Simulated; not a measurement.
# Rb2O3: lattice vibrations and screening, part 2 of 3

This session takes Rb2O3 and sets out to tighten the relaxation for response calculations, get the zone-centre modes and read the electric field gradients at the nuclei.

DFT PBEsol, scalar-relativistic, plane waves, PAW. The steps go on from the part before.

### Step 3. Linear response at Γ

File input.yaml:

```yaml
crystal:
  lattice:
    - [-4.5722637948, 4.5722637948, 4.5722637948]
    - [4.5722637948, -4.5722637948, 4.5722637948]
    - [4.5722637948, 4.5722637948, -4.5722637948]
  atoms:
    - { symbol: Rb, position: [0.894444735, 0.894444735, 0.894444735] }
    - { symbol: Rb, position: [0.105555265, 0.5, 0.0] }
    - { symbol: Rb, position: [0.5, 0.0, 0.605555265] }
    - { symbol: Rb, position: [0.0, 0.105555265, 0.5] }
    - { symbol: Rb, position: [0.605555265, 0.5, 0.0] }
    - { symbol: Rb, position: [0.394444735, 0.394444735, 0.394444735] }
    - { symbol: Rb, position: [0.0, 0.605555265, 0.5] }
    - { symbol: Rb, position: [0.5, 0.0, 0.105555265] }
    - { symbol: O, position: [0.25, 0.2005345513, 0.9505345513] }
    - { symbol: O, position: [0.7994654487, 0.25, 0.0494654487] }
    - { symbol: O, position: [0.75, 0.2994654487, 0.5494654487] }
    - { symbol: O, position: [0.7005345513, 0.75, 0.4505345513] }
    - { symbol: O, position: [0.9505345513, 0.25, 0.2005345513] }
    - { symbol: O, position: [0.0494654487, 0.7994654487, 0.25] }
    - { symbol: O, position: [0.5494654487, 0.75, 0.2994654487] }
    - { symbol: O, position: [0.4505345513, 0.7005345513, 0.75] }
    - { symbol: O, position: [0.75, 0.4505345513, 0.7005345513] }
    - { symbol: O, position: [0.2005345513, 0.9505345513, 0.25] }
    - { symbol: O, position: [0.25, 0.0494654487, 0.7994654487] }
    - { symbol: O, position: [0.2994654487, 0.5494654487, 0.75] }
basis:
  ecutwfc: 420
kpoints:
  mp_grid: { grid: [6, 6, 6] }
hamiltonian:
  xc: pbesol
scf:
  occupations: { method: fermi_dirac, width: 0.15 }
output:
  eigenvalues: true
phonons:
  method: dfpt
  eigenvectors: true
```

Launch:

```
$ dft run input.yaml --threads 8 --pin off --max-ram 22528MiB --backend cpu --events-out ev --progress --plain --runs-dir out
```

The log of the run:

```text
Warning: RAYON_NUM_THREADS=8 ignored (pool sized by the plan → 8); use --threads N
band count auto-derived: 94 (N_el = 144.0; filled up to band 72; 92 by the electrons, moments and atoms)
Engine: dft, x86_64-unknown-linux-gnu
Pseudopotentials: kind: paw
Pseudopotential: Rb, paw, valence charge 9, recommended cutoff 420 eV (normal), Rb.paw
Pseudopotential: O, paw, valence charge 6, recommended cutoff 420 eV (normal), O.paw
Functional definition: PBEsol
  exchange = pbesol_x
  correlation = pbesol_c
Crystal: 20 atoms, lattice volume = 382.344 Å³
Basis set: ecut = 420 eV, 7419 PW (Γ), exchange–correlation on 108×108×108 points (8 copies of the dense FFT grid, shifted against one another)
Bands: 94, of which v1, the nominal top of the filled ones, is band 72 counted from 1 (71 counted from 0)
Symmetry: 24 space group operations
k-points: 112 of 216 (irreducible under 1 space group operation, time reversal used)
Non-local potential: Rb, projectors of the file, l = 0: 3, l = 1: 2, l = 2: 2
Non-local potential: O, projectors of the file, l = 0: 2, l = 1: 2, l = 2: 1
PAW form: soft (Blöchl's): semilocal exchange-correlation on the pseudo side does not see the compensation charge
PAW frozen core: Rb, regenerated for the run's functional, and the local potential with it (the file was generated under x = pbe(κ = 0.804, μ = 0.2195149727645171), c = pbe(β = 0.06672455060314922))
PAW frozen core: O, regenerated for the run's functional, and the local potential with it (the file was generated under x = pbe(κ = 0.804, μ = 0.2195149727645171), c = pbe(β = 0.06672455060314922))
PAW one-centre angular grid: Rb, 110 points (default); XC on 64 Gauss nodes
PAW one-centre angular grid: O, 110 points (default); XC on 64 Gauss nodes
Initial density: superposition of atomic densities (neutral atoms: chi_scale 0, normalization atom), corrected by the library's trained network
Initial wavefunctions: pseudopotential atomic-orbital guess
Functional: x = pbesol(κ = 0.804, μ = 0.12345679012345678), c = pbesol(β = 0.046)
SCF iter   1: F=—  HF=-32455.389890 eV  |F-HF|=—  |Δ(HF+E_count)|=         —  Δρ=1.29e-2  dr2=5.99e-1  ethr=1.77e-3  ⟨swp⟩=6.1  Hψ=46137  notcnv=0  defer=918
preconditioner: auto → LDOS  [insulator: Δε(μ)=3.144 eV  Ē_g=12.755 eV  σ=0.150 eV  W_gap=0.67  n_scr=78 (ndim 8)  ℏωp=20.5 eV  f_vac=0.054  D(μ)=20.77/eV (n_scr^D=200)  ε∞_Penn≈3.6  β→1.0]
SCF iter   2: F=—  HF=-32455.242936 eV  |F-HF|=—  |Δ(HF+E_count)|=   1.47e-1  Δρ=3.77e-3  dr2=6.83e-2  ethr=4.16e-4  ⟨swp⟩=2.0  Hψ=15740  notcnv=0  defer=1399
SCF iter   3: F=—  HF=-32455.237630 eV  |F-HF|=—  |Δ(HF+E_count)|=   5.31e-3  Δρ=1.62e-3  dr2=8.77e-3  ethr=4.74e-5  ⟨swp⟩=2.6  Hψ=14190  notcnv=0  defer=1399
SCF iter   4: F=—  HF=-32455.235955 eV  |F-HF|=—  |Δ(HF+E_count)|=   1.67e-3  Δρ=2.23e-4  dr2=1.85e-4  ethr=6.09e-6  ⟨swp⟩=2.1  Hψ=15821  notcnv=0  defer=1399
SCF iter   5: F=—  HF=-32455.235959 eV  |F-HF|=—  |Δ(HF+E_count)|=   3.77e-6  Δρ=5.68e-5  dr2=1.15e-5  ethr=1.29e-7  ⟨swp⟩=2.8  Hψ=19616  notcnv=0  defer=1399
SCF iter   6: F=—  HF=-32455.235770 eV  |F-HF|=—  |Δ(HF+E_count)|=   1.89e-4  Δρ=1.09e-5  dr2=3.98e-7  ethr=8.00e-9  ⟨swp⟩=2.0  Hψ=16576  notcnv=0  defer=1402
SCF iter   7: F=—  HF=-32455.235771 eV  |F-HF|=—  |Δ(HF+E_count)|=   4.25e-7  Δρ=2.52e-6  dr2=1.80e-8  ethr=2.77e-10  ⟨swp⟩=2.0  Hψ=15846  notcnv=0  defer=1402
SCF iter   8: F=—  HF=-32455.235771 eV  |F-HF|=—  |Δ(HF+E_count)|=   8.56e-9  Δρ=5.75e-7  dr2=9.67e-10  ethr=1.25e-11  ⟨swp⟩=2.0  Hψ=17268  notcnv=0  defer=1402
SCF iter   9: F=—  HF=-32455.235771 eV  |F-HF|=—  |Δ(HF+E_count)|=   1.08e-9  Δρ=1.27e-7  dr2=5.92e-11  ethr=1.00e-12  ⟨swp⟩=2.0  Hψ=15846  notcnv=0  defer=1402
SCF iter  10: F=-32455.235771 eV  HF=-32455.235771 eV  |F-HF|=1.46e-11  |Δ(HF+E_count)|=  2.18e-11  Δρ=3.32e-8  dr2=2.60e-12  ethr=1.00e-12  ⟨swp⟩=16.1  Hψ=71249  notcnv=0
SCF 1 converged in 10 iterations: F = -32455.235771 eV  dr2 = 2.60e-12
DFPT response loops at Γ: preconditioner auto → Kerker (q_TF=auto, 2.319 Å⁻¹) (partly filled bands, converged f_vac=0.045); β = 1.00, the filter's whole step (`scf.mixing.beta` (0.50) is not read by the response loops under this deck's `scf.mixing.preconditioner`; to damp them name `kerker` or `kerker_dos`, under which they read `scf.mixing.beta`, and type it under 1.00, their step now; both keys bind the ground state too); Broyden in place of MSR1
SCF converged after 10 iterations
Free energy (F): -32455.235771 eV
Harris-Foulkes:  -32455.235771 eV  (|F-HF|=1.46e-11)
Internal energy: -32453.735730 eV  (E = F + TS)
E sigma→0 (E₀):  -32454.485750 eV
Entropy (-TS):   -1.500041 eV (-75.002 meV/atom)
Fermi energy:    5.453655 eV
--- Per-component energies (eV) ---
  E_band       = -752.695699
  E_kinetic    = 3623.060920
  E_local      = -8873.110289  (includes V_loc(G=0)·N_el)
  E_nonlocal   = 1981.370681
  E_hartree    = 2721.605643
  E_xc         = -1904.096745
  E_vxc        = -2205.931949  (∫ρ·V_xc dr)
  E_paw        = -22372.311924  (= ΣΔE_a)
  E_vpaw       = -721.324022  (= ΣTr[D̂ρ^β])
  E_aug_tail   = 0.027697  (compensation charges beyond the density's cutoff)
  E_ewald      = -7631.694535
  E_core_change = 1.412821  (= ΣΔE_core)
  E_smearing   = -1.500041  (= −TS)
  E_closure    = 0.000000  (closes the sum)
  Σ components = -32455.235771   (vs F -32455.235771, Δ=0.00e0)
--- Band table (eV; the first three rows and the last of 112) ---
  k-point 0: bands = ["-20.7419", "-20.6121", "-20.6043", "-20.6043", "-20.6043", "-20.5895", "-20.5895", "-20.5895", "-16.8208", "-16.8208", "-16.8208", "-16.8097", "-16.8097", "-16.7572", "-9.0042", "-8.7059", "-8.7059", "-8.6574", "-8.6574", "-8.6574", "-5.2344", "-5.2344", "-5.2344", "-5.0416", "-5.0416", "-5.0416", "-4.9995", "-4.9995", "-4.8936", "-4.8936", "-4.8364", "-4.8364", "-4.8364", "-4.6467", "-4.6467", "-4.6467", "-4.5611", "-4.5466", "-4.5466", "-4.5466", "-4.5262", "-4.5262", "-4.5262", "-4.5162", "-0.8357", "-0.5740", "-0.5740", "-0.4194", "-0.4194", "-0.4194", "0.6711", "0.6711", "0.6711", "0.6775", "0.6775", "0.6775", "0.7714", "0.7714", "0.7714", "0.8233", "0.8233", "0.8233", "4.8611", "4.8611", "4.8611", "5.2695", "5.2695", "5.2695", "5.2741", "5.2741", "5.2741", "5.3248", "5.3248", "5.3248", "8.7257", "10.0781", "10.0781", "10.0781", "10.3167", "10.3167", "10.5332", "10.6215", "10.6215", "10.6215", "11.0196", "11.0196", "11.9203", "11.9203", "11.9762", "11.9762", "11.9762", "12.0614", "13.1373", "13.1373"]
  k-point 1: bands = ["-20.7331", "-20.6179", "-20.6128", "-20.6094", "-20.6031", "-20.5895", "-20.5851", "-20.5850", "-16.8204", "-16.8200", "-16.8186", "-16.8083", "-16.8081", "-16.7628", "-8.9781", "-8.7124", "-8.7054", "-8.6689", "-8.6648", "-8.6633", "-5.2377", "-5.2157", "-5.2139", "-5.1393", "-5.0592", "-5.0397", "-5.0061", "-4.9929", "-4.8619", "-4.8557", "-4.8521", "-4.8423", "-4.7889", "-4.6624", "-4.6435", "-4.6373", "-4.6348", "-4.5479", "-4.5363", "-4.5339", "-4.5271", "-4.5216", "-4.5108", "-4.4832", "-0.8147", "-0.5823", "-0.5742", "-0.4369", "-0.4280", "-0.4189", "0.5738", "0.5751", "0.6763", "0.6815", "0.7537", "0.7576", "0.7653", "0.7777", "0.7886", "0.7975", "0.8291", "0.8376", "4.8710", "4.8827", "4.9015", "5.2178", "5.2186", "5.2513", "5.2611", "5.2940", "5.3004", "5.3193", "5.3194", "5.3299", "8.8234", "9.9548", "10.0691", "10.1295", "10.2838", "10.4112", "10.4528", "10.7110", "10.7281", "10.8718", "10.9340", "10.9361", "11.8434", "11.9401", "12.0080", "12.0209", "12.0239", "12.2862", "12.6880", "12.8449"]
  k-point 2: bands = ["-20.7090", "-20.6424", "-20.6188", "-20.6164", "-20.5999", "-20.5916", "-20.5795", "-20.5793", "-16.8190", "-16.8182", "-16.8112", "-16.8061", "-16.8048", "-16.7771", "-8.9084", "-8.7430", "-8.7027", "-8.6927", "-8.6782", "-8.6770", "-5.2602", "-5.2380", "-5.1774", "-5.1646", "-5.0494", "-5.0438", "-5.0177", "-4.9860", "-4.9136", "-4.8611", "-4.8464", "-4.7673", "-4.7642", "-4.6977", "-4.6647", "-4.6581", "-4.6055", "-4.5585", "-4.5498", "-4.5258", "-4.5087", "-4.5042", "-4.4811", "-4.4714", "-0.7451", "-0.5976", "-0.5664", "-0.4896", "-0.4522", "-0.4341", "0.5304", "0.5392", "0.6733", "0.6746", "0.6872", "0.7210", "0.7559", "0.7802", "0.8350", "0.8452", "0.8706", "0.8796", "4.9057", "4.9327", "4.9999", "5.1680", "5.1825", "5.1869", "5.2313", "5.2581", "5.2826", "5.3213", "5.3232", "5.3363", "9.0940", "9.7828", "10.0862", "10.1071", "10.2776", "10.4734", "10.5860", "10.7310", "10.7376", "10.9081", "10.9580", "11.1545", "11.7945", "11.9485", "12.0988", "12.1419", "12.1994", "12.2205", "12.5678", "12.6789"]
  k-point 111: bands = ["-20.6352", "-20.6352", "-20.6352", "-20.6352", "-20.6352", "-20.6352", "-20.5635", "-20.5635", "-16.8059", "-16.8059", "-16.8059", "-16.8059", "-16.8059", "-16.8059", "-8.7332", "-8.7332", "-8.7332", "-8.7332", "-8.7332", "-8.7332", "-5.1259", "-5.1259", "-5.1259", "-5.1259", "-5.1259", "-5.1259", "-4.8240", "-4.8240", "-4.7730", "-4.7730", "-4.7730", "-4.7730", "-4.7730", "-4.7730", "-4.6917", "-4.6917", "-4.6917", "-4.6917", "-4.6105", "-4.6105", "-4.6105", "-4.6105", "-4.6105", "-4.6105", "-0.5302", "-0.5302", "-0.5302", "-0.5302", "-0.5302", "-0.5302", "0.7073", "0.7073", "0.7073", "0.7073", "0.7073", "0.7073", "0.7213", "0.7213", "0.7213", "0.7213", "0.8698", "0.8698", "4.9765", "4.9765", "5.2095", "5.2095", "5.2095", "5.2095", "5.2095", "5.2095", "5.2574", "5.2574", "5.2574", "5.2574", "9.8375", "9.8375", "9.8375", "9.8375", "9.8375", "9.8375", "10.9986", "10.9986", "10.9986", "10.9986", "10.9986", "10.9986", "12.1041", "12.1041", "12.1041", "12.1041", "12.1041", "12.1041", "12.9023", "12.9023"]
--- Phonons (Γ-DFPT): 4 representative perturbations + reference, on 112 of 216 k-points (Σ response iterations 18) ---
  k mesh reduced under 1 symmetry operation, with k and −k counted as one. Each operation leaves every solved perturbation unchanged. A smaller set is not used because it would not reduce the number of displacements times k-points to solve
  ASR residual: 3.853e-5 → 0.000e0 eV/Å²; symmetrization residual: 6.077e-6 eV/Å²
  ASR residual per site (eV/Å²): 3.85e-5 3.85e-5 3.85e-5 3.85e-5 3.85e-5 3.85e-5 3.85e-5 3.85e-5 1.54e-5 1.54e-5 1.54e-5 1.54e-5 1.54e-5 1.54e-5 1.54e-5 1.54e-5 1.54e-5 1.54e-5 1.54e-5 1.54e-5
  Γ frequencies (cm⁻¹): -28.79 -28.79 -28.79 0.00 0.00 0.00 31.30 31.30 31.30 41.81 41.81 41.81 48.90 48.90 48.90 70.89 70.89 70.89 71.94 71.94 71.94 74.79 74.79 79.49 79.49 79.49 86.63 90.49 90.49 95.38 95.38 95.38 102.78 102.78 102.78 114.34 121.82 121.82 133.28 143.91 143.91 143.91 205.96 205.96 205.96 206.34 206.34 206.34 221.31 221.31 221.31 224.71 224.71 224.71 929.99 929.99 942.60 942.60 942.60 1071.42
  non-analytic LO–TO correction: not included (Born effective charges unavailable; polar crystals: no LO–TO splitting at Γ)
```

Run time: 17 min. Hardware: 8 threads of Intel Xeon at 2.50GHz (Skylake/Cascade Lake), shared host; peak memory 11 GiB.

The optical modes at Γ, the three translations left out (i: imaginary):

```csv
cm⁻¹,meV,modes
29i,3.6i,3
31,3.9,3
42,5.2,3
49,6.1,3
71,8.8,3
72,8.9,3
75,9.3,2
79,9.9,3
87,10.7,1
90,11.2,2
95,11.8,3
103,12.7,3
114,14.2,1
122,15.1,2
133,16.5,1
144,17.8,3
206,25.5,3
206,25.6,3
221,27.4,3
225,27.9,3
930,115.3,2
943,116.9,3
1071,132.8,1
```

Displacements in the most unstable mode (29i cm⁻¹), eigenvector over the root of the mass, scaled so that the longest move is 1. It is one member of a degenerate level, so its direction within the level is arbitrary.

```csv
atom,x,y,z
Rb1,-0.24,0.08,0.08
Rb2,-0.10,-0.22,0.00
Rb3,0.20,-0.02,0.02
Rb4,0.00,0.22,0.10
Rb5,0.22,0.00,0.10
Rb6,0.08,-0.24,0.08
Rb7,-0.22,-0.10,0.00
Rb8,-0.02,0.20,0.02
O9,-0.03,-0.49,0.14
O10,0.81,-0.03,0.11
O11,-0.03,0.82,0.11
O12,-0.49,-0.03,0.14
O13,-0.11,-0.03,-0.76
O14,-0.04,0.04,0.19
O15,0.06,-0.03,-1.00
O16,-0.01,0.28,0.19
O17,-0.03,-0.11,-0.76
O18,0.28,-0.01,0.19
O19,-0.03,0.06,-1.00
O20,0.04,-0.04,0.19
```

Displacements in the highest mode (1071 cm⁻¹), eigenvector over the root of the mass, scaled so that the longest move is 1.

```csv
atom,x,y,z
Rb1,0.00,0.00,0.00
Rb2,0.00,0.00,0.00
Rb3,0.00,0.00,0.00
Rb4,0.00,0.00,0.00
Rb5,0.00,0.00,0.00
Rb6,0.00,0.00,0.00
Rb7,0.00,0.00,0.00
Rb8,0.00,0.00,0.00
O9,-1.00,0.00,0.00
O10,0.00,1.00,0.00
O11,1.00,0.00,0.00
O12,0.00,-1.00,0.00
O13,0.00,-1.00,0.00
O14,0.00,0.00,1.00
O15,0.00,1.00,0.00
O16,0.00,0.00,-1.00
O17,-1.00,0.00,0.00
O18,0.00,0.00,-1.00
O19,1.00,0.00,0.00
O20,0.00,0.00,1.00
```

(Continued in part 3 of 3.)
